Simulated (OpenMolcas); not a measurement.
# Rh²⁺ among point charges: CASSCF levels and susceptibility

Aim: the splitting of the states of Rh²⁺ in the field of 6 point charges, its lowest levels with spin-orbit coupling and its magnetic susceptibility.

Method: state-averaged CASSCF, spin-orbit coupling by RASSI with atomic mean-field integrals. Code: OpenMolcas 26.06.

1 further run of the same task is left out (it didn't finish).

## Step 1: What is computed

| Quantity | Value |
| --- | --- |
| Species | Rh²⁺ (rhodium, Z = 45, 43 electrons) |
| Basis | ANO-RCC-VDZP [6s5p3d1f], 43 functions |
| Scalar Hamiltonian | DKH2, point nucleus |
| Inactive shells | 1s 2s 2p 3s 3p 3d 4s 4p |
| Active space | 7 electrons in 5 orbitals (4d) |
| Some configurations of this space | 4d⁷ |
| Orbitals | optimised for each spin and parity, averaged over all roots |

The outer shells:

4d7
```
4d [↑↓][↑↓][↑ ][↑ ][↑ ]
```

The ion sits among 6 point charges of -1.7 e arranged as a trigonal antiprism (D3d), 1.87 Å from the ion, with a polar angle of 65.7° against the regular 54.74°. The active orbitals were held to one l.

Each step is its own input file, run in one work folder so that later steps find the files of earlier ones. Labels, J, g values, rates, χT and fits are worked out afterwards by a script from the matrices that RASSI stores. The input lists half of the charges; inversion (Group=XYZ) makes the rest.

## Step 2: Basis and integrals

a.inp

```
&GATEWAY
Coord
1

Rh 0.0 0.0 0.0
Basis=ANO-RCC-VDZP
Group=XYZ
NoMove
AngMom=0.0 0.0 0.0
AMFI
XField
3 Angstrom 0
0.000000 1.704092 0.770045 -1.700000
1.475787 -0.852046 0.770045 -1.700000
1.475787 0.852046 -0.770045 -1.700000
&SEWARD
```

On the command line:

```bash
$ OMP_NUM_THREADS=1 MOLCAS_MEM=1689 MOLCAS_PROJECT=a pymolcas a.inp > a.log
```

The program printed:

```text
Basis set label: RH.ANO-RCC...6S5P3D1F.

      Electronic valence basis set:
      ------------------
      Associated Effective Charge  45.000000 au
      Associated Actual Charge     45.000000 au
      Nuclear Model: Point charge

      Shell  nPrim  nBasis  Cartesian Spherical Contaminant
         s      21       6        X
         p      18       5        X
         d      13       3                 X
         f       6       1                 X
                  Relativistic Douglas-Kroll-Hess integrals:
                    - DKH order of Hamiltonian: 2
                    - DKH order of Properties : 0
                  Atomic mean-field integrals
```

## Step 3: CASSCF: quartets of even parity, 10 roots

a.inp

```
&RASSCF
FileOrb=start.orb
Symmetry=1
Spin=4
nActEl=7 0 0
Inactive=9 9
Ras2=5 0
CIRoot=10 10 1
SDav=10
CIMx=300
Iter=120 100
PrWF=0.3
OrbListing=Nothing
MaxOrb=0
SupSym
1
15 4 5 6 7 8 10 11 12 13 14 17 18 19 20 21
0
>>> COPY $Project.JobIph JOB001
```

On the command line:

```bash
$ OMP_NUM_THREADS=1 MOLCAS_MEM=1689 MOLCAS_PROJECT=a pymolcas a.inp > a.log
```

start.orb holds the contracted functions of the basis, ordered by shell, or the orbitals of the step before.

The program printed, cut to the lines that bear on the results:

```text
[...]
      Number of active orbitals                  5
[...]
      Spin quantum number                      1.5
[...]
      Active orbitals                            5   0
[...]
      Number of CSFs                            10
      Number of root(s) required                10
[...]
      Convergence after  9 iterations
[...]
      Natural orbitals and occupation numbers for root  1
      sym 1:   1.024917   1.975083   1.975083   1.024917   1.000000
      Natural orbitals and occupation numbers for root  2
      sym 1:   1.975083   1.024917   1.975083   1.024917   1.000000
      Natural orbitals and occupation numbers for root  3
      sym 1:   1.998717   1.998717   1.000000   1.001283   1.001283
::    RASSCF root number  1 Total energy:  -4785.49358877
::    RASSCF root number  2 Total energy:  -4785.49358876
::    RASSCF root number  3 Total energy:  -4785.48894448
[...]
::    RASSCF root number  7 Total energy:  -4785.39151947
::    RASSCF root number  8 Total energy:  -4785.37697725
::    RASSCF root number  9 Total energy:  -4785.37697725
::    RASSCF root number 10 Total energy:  -4785.29201300
```

## Step 4: CASSCF: doublets of even parity, 40 roots

a.inp

```
&RASSCF
FileOrb=start.orb
Symmetry=1
Spin=2
nActEl=7 0 0
Inactive=9 9
Ras2=5 0
CIRoot=40 40 1
SDav=40
CIMx=300
Iter=120 100
PrWF=0.3
OrbListing=Nothing
MaxOrb=0
SupSym
1
15 4 5 6 7 8 10 11 12 13 14 17 18 19 20 21
0
>>> COPY $Project.JobIph JOB002
```

The program printed, cut to the lines that bear on the results:

```text
[...]
      Number of active orbitals                  5
[...]
      Spin quantum number                      0.5
[...]
      Active orbitals                            5   0
[...]
      Number of CSFs                            40
      Number of root(s) required                40
[...]
      Convergence after  7 iterations
[...]
      Natural orbitals and occupation numbers for root  1
      sym 1:   1.983841   1.001241   1.974755   1.951486   0.088677
      Natural orbitals and occupation numbers for root  2
      sym 1:   1.954702   0.088856   1.969915   1.985675   1.000852
      Natural orbitals and occupation numbers for root  3
      sym 1:   0.662017   1.332261   1.981281   1.602967   1.421474
::    RASSCF root number  1 Total energy:  -4785.47465567
::    RASSCF root number  2 Total energy:  -4785.47465566
::    RASSCF root number  3 Total energy:  -4785.42693345
[...]
::    RASSCF root number 27 Total energy:  -4785.31091579
::    RASSCF root number 28 Total energy:  -4785.31091579
::    RASSCF root number 29 Total energy:  -4785.29617452
::    RASSCF root number 30 Total energy:  -4785.29061738
```

## Step 5: RASSI: spin-orbit coupling between the states

a.inp

```
&RASSI
NrOfJobIphs=2 10 40
1 2 3 4 5 6 7 8 9 10
1 2 3 4 5 6 7 8 9 10 11 12 13 14 15 16 17 18 19 20 21 22 23 24 25 26 27
28 29 30 31 32 33 34 35 36 37 38 39 40
IphNames
JOB001
JOB002
EJob
SpinOrbit
DIPRint=1.0
SOCoupling=1000.0
Subsets=2
Property=9
'ANGMOM' 1 'ANGMOM' 2 'ANGMOM' 3 'MLTPL  1' 1 'MLTPL  1' 2 'MLTPL  1' 3
'AMFI' 1 'AMFI' 2 'AMFI' 3
SOProperty=3
'ANGMOM' 1 'ANGMOM' 2 'ANGMOM' 3
```

The program printed:

```text
SPIN-FREE ENERGIES:
  (Shifted by EMIN (a.u.) =      -4785.4935887665)

 SF State       Relative EMIN(au)   Rel lowest level(eV)    D:o, cm**(-1)      L_eff

     1             0.0000000000        0.0000000000              0.0000         2.6
     2             0.0000000032        0.0000000875              0.0007         2.6
     3             0.0046442904        0.1263775792           1019.3039         3.0
    11             0.0189330978        0.5151958364           4155.3347         3.8
    12             0.0189331025        0.5151959641           4155.3357         3.8
     4             0.0612132077        1.6656962371          13434.7462         3.0
     5             0.0612132128        1.6656963770          13434.7473         3.0
    13             0.0666553213        1.8137836934          14629.1521         4.1
    14             0.0666553255        1.8137838071          14629.1530         4.1
    15             0.0731586919        1.9907494221          16056.4769         3.9
    16             0.0734041972        1.9974299634          16110.3591         4.1
    17             0.0759975887        2.0679997397          16679.5428         4.2
    18             0.0759975904        2.0679997863          16679.5431         4.2
     6             0.0816908527        2.2229213450          17929.0698         3.0
    19             0.0849656163        2.3120322020          18647.7973         3.6
    20             0.0849656180        2.3120322497          18647.7977         3.6
    21             0.0930567896        2.5322042452          20423.6046         2.9
     7             0.1020692982        2.7774470985          22401.6216         2.7
    22             0.1116102782        3.0370703901          24495.6247         3.4
     9             0.1166115164        3.1731610123          25593.2696         1.7
     8             0.1166115164        3.1731610123          25593.2696         1.7
    23             0.1188362127        3.2336980851          26081.5340         3.2
    24             0.1188362189        3.2336982535          26081.5353         3.2
    25             0.1328433407        3.6148514539          29155.7432         4.0
    26             0.1328433442        3.6148515505          29155.7440         4.0
    27             0.1371710853        3.7326153841          30105.5734         3.5
    28             0.1466951569        3.9917785744          32195.8655         4.0
    29             0.1497153299        4.0739616692          32858.7168         3.9
    30             0.1497153325        4.0739617387          32858.7174         3.9
    31             0.1614096304        4.3921797966          35425.3191         4.2
    32             0.1652481337        4.4966307930          36267.7732         4.3
    33             0.1652481337        4.4966307930          36267.7732         4.3
    34             0.1755132096        4.7759577385          38520.6970         3.8
    35             0.1755132138        4.7759578519          38520.6979         3.8
    36             0.1815168280        4.9393245160          39838.3389         4.2
    37             0.1826729753        4.9707848882          40092.0839         3.1
    38             0.1826729762        4.9707849120          40092.0841         3.1
    39             0.1974142451        5.3719152744          43327.4187         3.3
    10             0.2015757714        5.4851561742          44240.7681         1.6
    40             0.2029713832        5.5231327054          44547.0695         3.2
Eigenvalues of complex Hamiltonian:
   -----------------------------------
  (Shifted by EMIN (a.u.) =      -4785.4935887665)

 SO State       Relative EMIN(au)   Rel lowest level(eV)    D:o, cm**(-1)     J-value

     1            -0.0053861068        0.0000000000              0.0000         3.7
     2            -0.0053861068        0.0000000000              0.0000         3.7
     3            -0.0046099098        0.0211213958            170.3555         3.4
     4            -0.0046099098        0.0211213958            170.3555         3.4
     5            -0.0028679336        0.0685229848            552.6751         2.8
     6            -0.0028679336        0.0685229848            552.6751         2.8
     7            -0.0006080559        0.1300173896           1048.6610         2.7
     8            -0.0006080559        0.1300173896           1048.6610         2.7
     9             0.0036439039        0.2457191084           1981.8583         2.4
    10             0.0036439039        0.2457191084           1981.8583         2.4
    11             0.0074712970        0.3498677816           2821.8740         1.9
    12             0.0074712970        0.3498677816           2821.8740         1.9
    13             0.0180395041        0.6374433467           5141.3273         2.7
    14             0.0180395041        0.6374433467           5141.3273         2.7
    15             0.0231172416        0.7756156232           6255.7619         2.8
    16             0.0231172416        0.7756156232           6255.7619         2.8
    17             0.0544849752        1.6291751373          13140.1837         2.9
    18             0.0544849752        1.6291751373          13140.1837         2.9
    19             0.0570760141        1.6996808970          13708.8510         3.0
    20             0.0570760141        1.6996808970          13708.8510         3.0
    21             0.0582499767        1.7316260477          13966.5060         2.7
    22             0.0582499767        1.7316260477          13966.5060         2.7
    23             0.0628773347        1.8575428732          14982.0937         2.6
    24             0.0628773347        1.8575428732          14982.0937         2.6
    25             0.0651043315        1.9181425440          15470.8630         2.5
    26             0.0651043315        1.9181425440          15470.8630         2.5
    27             0.0690597759        2.0257756680          16338.9827         2.6
    28             0.0690597759        2.0257756680          16338.9827         2.6
    29             0.0702508405        2.0581861878          16600.3911         3.3
    30             0.0702508405        2.0581861878          16600.3911         3.3
    31             0.0735028457        2.1466777579          17314.1238         2.9
    32             0.0735028457        2.1466777579          17314.1238         2.9
    33             0.0746670693        2.1783578944          17569.6413         2.7
    34             0.0746670693        2.1783578944          17569.6413         2.7
    35             0.0784070106        2.2801268827          18390.4636         3.3
    36             0.0784070106        2.2801268827          18390.4636         3.3
    37             0.0811553280        2.3549124089          18993.6495         2.8
    38             0.0811553280        2.3549124089          18993.6495         2.8
    39             0.0820724769        2.3798693033          19194.9404         2.1
    40             0.0820724769        2.3798693033          19194.9404         2.1
    41             0.0865677286        2.5021913329          20181.5341         2.2
Weights of the five most important spin-orbit-free states for each spin-orbit state.

 SO State  Total energy (au)           Spin-free states, spin, and weights
 -------------------------------------------------------------------------------------------------------
    1        -0.005386       1 1.5  0.3506    2 1.5  0.3506    3 1.5  0.2713   11 0.5  0.0085   12 0.5  0.0085
    2        -0.005386       1 1.5  0.3506    2 1.5  0.3506    3 1.5  0.2713   11 0.5  0.0085   12 0.5  0.0085
    3        -0.004610       2 1.5  0.3958    1 1.5  0.3958    3 1.5  0.1377   12 0.5  0.0280   11 0.5  0.0280
    4        -0.004610       2 1.5  0.3958    1 1.5  0.3958    3 1.5  0.1377   12 0.5  0.0280   11 0.5  0.0280
    5        -0.002868       1 1.5  0.4376    2 1.5  0.4376    3 1.5  0.0617   12 0.5  0.0253   11 0.5  0.0253
    6        -0.002868       1 1.5  0.4376    2 1.5  0.4376    3 1.5  0.0617   12 0.5  0.0253   11 0.5  0.0253
    7        -0.000608       2 1.5  0.4945    1 1.5  0.4945   16 0.5  0.0017   21 0.5  0.0016    5 1.5  0.0015
    8        -0.000608       2 1.5  0.4945    1 1.5  0.4945   16 0.5  0.0017   21 0.5  0.0016    5 1.5  0.0015
    9         0.003644       3 1.5  0.7710   11 0.5  0.0652   12 0.5  0.0652    2 1.5  0.0415    1 1.5  0.0415
   10         0.003644       3 1.5  0.7710   11 0.5  0.0652   12 0.5  0.0652    2 1.5  0.0415    1 1.5  0.0415
   11         0.007471       3 1.5  0.6395    2 1.5  0.1618    1 1.5  0.1618   12 0.5  0.0131   11 0.5  0.0131
   12         0.007471       3 1.5  0.6395    2 1.5  0.1618    1 1.5  0.1618   12 0.5  0.0131   11 0.5  0.0131
```

Time for these steps: 10 s (1 thread of Arm Neoverse V1, shared host).

States without spin-orbit coupling:

```tsv
state	degeneracy	E (cm-1)	free-ion L (%)
4E	2	0	F (75)
4A2	1	1019	F (98)
2E	2	4155	H (33)
4E	2	13435	F (97)
2E	2	14629	H (49)
2A1	1	16056	G (50)
2A2	1	16110	G (63)
2E	2	16680	G (48)
4A1	1	17929	F (100)
2E	2	18648	G (36)
2A2	1	20424	P (58)
4A2	1	22402	F (79)
2A1	1	24496	G (54)
4E	2	25593	P (73)
2E	2	26082	D (32)
2E	2	29156	G (43)
2A1	1	30106	G (63)
2A2	1	32196	H (61)
2E	2	32859	H (50)
2A1	1	35425	H (56)
2E	2	36268	H (51)
2E	2	38521	H (33)
2A2	1	39838	H (46)
2E	2	40092	D (45)
```

With spin-orbit coupling:

| E (cm-1) | Degeneracy | Label | 2S+1 | g |
| --- | --- | --- | --- | --- |
| 0.0 | 2 | E1/2 | 4 | 0.18 5.13 5.13 |
| 170.4 | 2 | E3/2 | 4 | 0.00 0.00 2.90 |
| 552.7 | 2 | E1/2 | 4 | 0.43 0.43 3.85 |
| 1049 | 2 | E1/2 | 4 | 1.37 2.77 2.77 |
| 1982 | 2 | E3/2 | 4 | 0.00 0.00 5.41 |
| 2822 | 2 | E1/2 | 4 | 2.01 2.16 2.16 |
| 5141 | 2 | E3/2 | 2 | 0.00 0.00 0.97 |
| 6256 | 2 | E1/2 | 2 | 0.13 0.13 5.74 |
| 13140 | 2 | E1/2 | 4 | 1.53 1.53 6.94 |
| 13709 | 2 | E1/2 | 4 | 1.46 1.46 3.25 |
| 13967 | 2 | E3/2 | 4 | 0.00 0.00 0.22 |
| 14982 | 2 | E1/2 | 4 | 0.00 0.00 3.51 |
| 15471 | 2 | E3/2 | 2 | 0.00 0.00 1.71 |
| 16339 | 2 | E1/2 | 2 | 1.45 1.45 2.26 |
| 16600 | 2 | E1/2 | 2 | 0.35 0.35 1.49 |
| 17314 | 2 | E1/2 | 2 | 0.71 2.43 2.43 |
| 17570 | 2 | E3/2 | 2 | 0.00 0.00 5.94 |
| 18390 | 2 | E1/2 | 2 | 0.93 0.93 1.56 |
| 18994 | 2 | E3/2 | 2 | 0.00 0.00 2.80 |
| 19195 | 2 | E1/2 | 4 | 2.27 2.84 2.84 |
| 20182 | 2 | E1/2 | 2 | 0.87 0.87 1.65 |
| 20211 | 2 | E3/2 | 2 | 0.00 0.00 5.22 |
| 21133 | 2 | E1/2 | 2 | 1.79 1.79 2.17 |
| 23373 | 2 | E1/2 | 4 | 1.53 3.05 3.05 |

The table of states holds 24 of 33 computed; the rest, higher up, is left out. Principal g values are given for doublets only; a zero marks a field direction without first-order Zeeman splitting.

Powder χT (cm³ K/mol): 1.67 at 2 K, 1.72 at 5 K, 1.79 at 10 K, 1.94 at 20 K, 2.37 at 50 K, 2.83 at 100 K, 3.04 at 150 K, 3.16 at 200 K, 3.23 at 250 K, 3.27 at 300 K.

Orbitals of the lowest block (energies include the constant potential of the surroundings):

```tsv
shell	space	energy (hartree)	mean occupation	⟨r²⟩ (bohr²)
1s	inactive	-855.3846	2.000	0.00140
2s	inactive	-125.2743	2.000	0.0236
2p	inactive	-111.8827	6.000	0.0187
3s	inactive	-21.9950	2.000	0.173
3p	inactive	-17.4643	6.000	0.175
3d	inactive	-10.2011	10.000	0.163
4s	inactive	-1.6540	2.000	1.10
4p	inactive	-0.2720	6.000	1.33
4d	RAS2		7.000	2.68
```

## Step 6: Results

| quantity | value |
| --- | --- |
| method | CASSCF |
| spin-free ground state | 4E, 2-fold in its orbital part |
| first state of the same spin within the active space | 4A2 at 1020 cm⁻¹ |
| lowest level | 2-fold E1/2, g = 0.18, 5.13, 5.13 |
| next level | 170.4 cm⁻¹ |
| χT at 300 K | 3.27 cm³ K/mol |
| effective moment at 300 K | 5.11 μB |

What this shows: The spin-free ground state (4E) comes to 75 % from free-ion F terms and keeps the highest spin of the shell. χT at 300 K is 3.27, against 1.88 cm³ K/mol for the spin alone, so orbital moment adds to it. An active space of the d shell alone favours high spin; real ions in strong fields can be low spin. The field of point charges can differ much from that of real complexes. With metal d orbitals alone active, the gaps between spin states are rough; where two lie within a few thousand cm-1, their order is open. This is an electrostatic model: the charges have no orbitals.
